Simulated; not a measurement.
# SiO2: interstitial Li, part 3 of 4

What does interstitial Li do to the electrons of SiO2? The defect is relaxed in a supercell and its densities are compared with the perfect crystal's.

DFT PBE, scalar-relativistic, plane waves, PAW. Earlier steps stand in the parts before.

## Step 5: Energy-resolved densities of the defect cell

input.yaml

```yaml
crystal:
  lattice:
    - [-4.9329, 4.9329, 6.4645]
    - [4.9329, -4.9329, 6.4645]
    - [4.9329, 4.9329, -6.4645]
  atoms:
    - { symbol: Si, position: [0.6608169323, 0.1607969651, 0.3219196443] }
    - { symbol: Si, position: [0.1600676591, 0.6600367926, 0.3204304341] }
    - { symbol: Si, position: [0.154794119, 0.154188501, 0.8176020803] }
    - { symbol: Si, position: [0.6625623048, 0.6630450253, 0.8175684286] }
    - { symbol: Si, position: [0.7861082732, 0.4701125753, 0.0009732452] }
    - { symbol: Si, position: [0.2841897305, 0.9676494587, 0.0068780628] }
    - { symbol: Si, position: [0.2874573661, 0.4686592424, 0.5051747392] }
    - { symbol: Si, position: [0.7797175738, 0.9601000474, 0.5010765174] }
    - { symbol: Si, position: [0.094772827, 0.0947338662, 0.1898311139] }
    - { symbol: Si, position: [0.5874291175, 0.5874171559, 0.1751001762] }
    - { symbol: Si, position: [0.5922993673, 0.0931868225, 0.6859967417] }
    - { symbol: Si, position: [0.0934500267, 0.5924425248, 0.6860263867] }
    - { symbol: Si, position: [0.7223988364, 0.0388396152, 0.0068546993] }
    - { symbol: Si, position: [0.2146160984, 0.530534561, 0.0010021984] }
    - { symbol: Si, position: [0.2174445768, 0.0361487858, 0.5051682015] }
    - { symbol: Si, position: [0.7211173506, 0.5406661846, 0.5010618077] }
    - { symbol: O, position: [0.0822790134, 0.0386737583, 0.3227149153] }
    - { symbol: O, position: [0.5810730758, 0.5255627813, 0.3074798717] }
    - { symbol: O, position: [0.5883665161, 0.0489793854, 0.830221601] }
    - { symbol: O, position: [0.0702146405, 0.5252802705, 0.8104384464] }
    - { symbol: O, position: [0.6803507463, 0.3534640992, 0.4742192705] }
    - { symbol: O, position: [0.1619286296, 0.8450514273, 0.4565251294] }
    - { symbol: O, position: [0.1449464915, 0.3374708645, 0.9456648456] }
    - { symbol: O, position: [0.6644871895, 0.8471640267, 0.9562822174] }
    - { symbol: O, position: [0.4703902617, 0.0232644203, 0.1942049752] }
    - { symbol: O, position: [0.968352538, 0.5169272201, 0.1861243078] }
    - { symbol: O, position: [0.9658054974, 0.0063071757, 0.6816052876] }
    - { symbol: O, position: [0.4735168545, 0.5193212468, 0.6883865327] }
    - { symbol: O, position: [0.6366259115, 0.4547919317, 0.0368344893] }
    - { symbol: O, position: [0.1414199601, 0.9564267986, 0.0538472536] }
    - { symbol: O, position: [0.1452360894, 0.4577282778, 0.554218158] }
    - { symbol: O, position: [0.6374566825, 0.9513863057, 0.550424119] }
    - { symbol: O, position: [0.793607218, 0.1204743472, 0.4742553128] }
    - { symbol: O, position: [0.2942947026, 0.6111138415, 0.4565265649] }
    - { symbol: O, position: [0.2915424892, 0.1087388465, 0.9562907439] }
    - { symbol: O, position: [0.8004845884, 0.6077900907, 0.9455794471] }
    - { symbol: O, position: [0.723496119, 0.1705550019, 0.1941561861] }
    - { symbol: O, position: [0.217485991, 0.6688502846, 0.1861353762] }
    - { symbol: O, position: [0.2146548575, 0.1687245711, 0.6884157332] }
    - { symbol: O, position: [0.7155364935, 0.6749759025, 0.6815790272] }
    - { symbol: O, position: [0.9121422223, 0.097053954, 0.0538445694] }
    - { symbol: O, position: [0.3999607675, 0.5818011356, 0.0368828549] }
    - { symbol: O, position: [0.408697843, 0.0960704281, 0.5541649832] }
    - { symbol: O, position: [0.9127396577, 0.5986903772, 0.5504333922] }
    - { symbol: O, position: [0.2401497389, 0.2836756561, 0.3227126192] }
    - { symbol: O, position: [0.7261941984, 0.7816380054, 0.3074833488] }
    - { symbol: O, position: [0.7399353384, 0.2847745039, 0.81044559] }
    - { symbol: O, position: [0.2416120168, 0.7808715389, 0.8302715016] }
    - { symbol: Li, position: [0.8521907053, 0.3521605023, 0.704723484] }
magnetization:
  spin_polarized: true
basis:
  ecutwfc: 420
  fft_grid_basis: typed
kpoints:
  mp_grid: { grid: [2, 2, 2] }
hamiltonian:
  xc: pbe
  pseudopotentials: { kind: paw }
scf:
  occupations: { method: gaussian, width: 0.05 }
  n_extra_bands: 18
output:
  forces: true
  stress: false
  eigenvalues: true
  bader: false
  write_density: false
  volumetric_format: npy
  populations: true
  band_densities:
    - { e_range: [-0.25, 0.25] }
    - { e_range: [-1.2, 0.0] }
    - { e_range: [0.0, 1.2] }
  dos:
    e_range: [-30, 8]
    de: 0.02
    method: { smearing: { sigma: 0.03, scheme: gaussian } }
    projected: { site_lists: { Li: [Li], O: [O], Si: [Si] } }
checkpoint:
  read: start.run
  write: ck
  compress: false
  write_wavefunctions: false
  write_every: 100000
```

Started as:

```console
> dft run input.yaml --threads 4 --pin off --max-ram 10240MiB --backend cpu --events-out ev --progress --plain --runs-dir out
```

What it wrote (excerpt; [...] marks lines left out):

```text
Warning: checkpoint.read: spin seed differs: saved 5ffef7e5c154…, current 4e2197ed297b…; the loaded state replaces the seed-built initial guess (but the starting_ns of a DFT+U solve that opens without the state's occupation matrices), so the run may converge into the producing seed's [...]
Warning: RAYON_NUM_THREADS=4 ignored (pool sized by the plan → 4); use --threads N
scf.n_extra_bands = 18 over 130 filled bands (N_el = 259.0): the run solves 148 bands
[...]
Pseudopotentials: kind: paw
Pseudopotential: Si, paw, valence charge 4, recommended cutoff 420 eV (normal), Si.paw
[...]
    41      O      6.7735    -0.0000
    42      O      6.7811    -0.0000
    43      O      6.7758    -0.0000
    44      O      6.7835    -0.0000
    45      O      6.7767    -0.0000
    46      O      6.8255     0.0000
    47      O      6.7784    -0.0000
    48     Li      2.3337    -0.0000
  spilling = 0.013758 (of n_electrons = 259.000000)
--- Band densities, each state counted as filled ---
  window                                       electrons  max residual (eV)  cut levels
  e_range: [-0.25, 0.25]             1.000000 + 1.000000             1.4e-4           0
  e_range: [-1.2, 0]                 0.625000 + 0.625000             5.0e-6           0
  e_range: [0, 1.2]                  2.375000 + 2.375000             4.3e-4           0
```

Wall time 2 min (4 threads of Arm Neoverse N1, shared host); peak memory 2.8 GiB.

A state near the Fermi level.

- The state is spread through the supercell, as for a shallow or band-like state: about 25 % lies on the atoms within 3.2 Å of the site, which are 20 % of all atoms.
- Its character is Si 3s (40 %), O 2s (25 %) and Si 3p (15 %).
- The perfect supercell's gap is 5.7 eV at this level.

(Continued in part 4 of 4.)
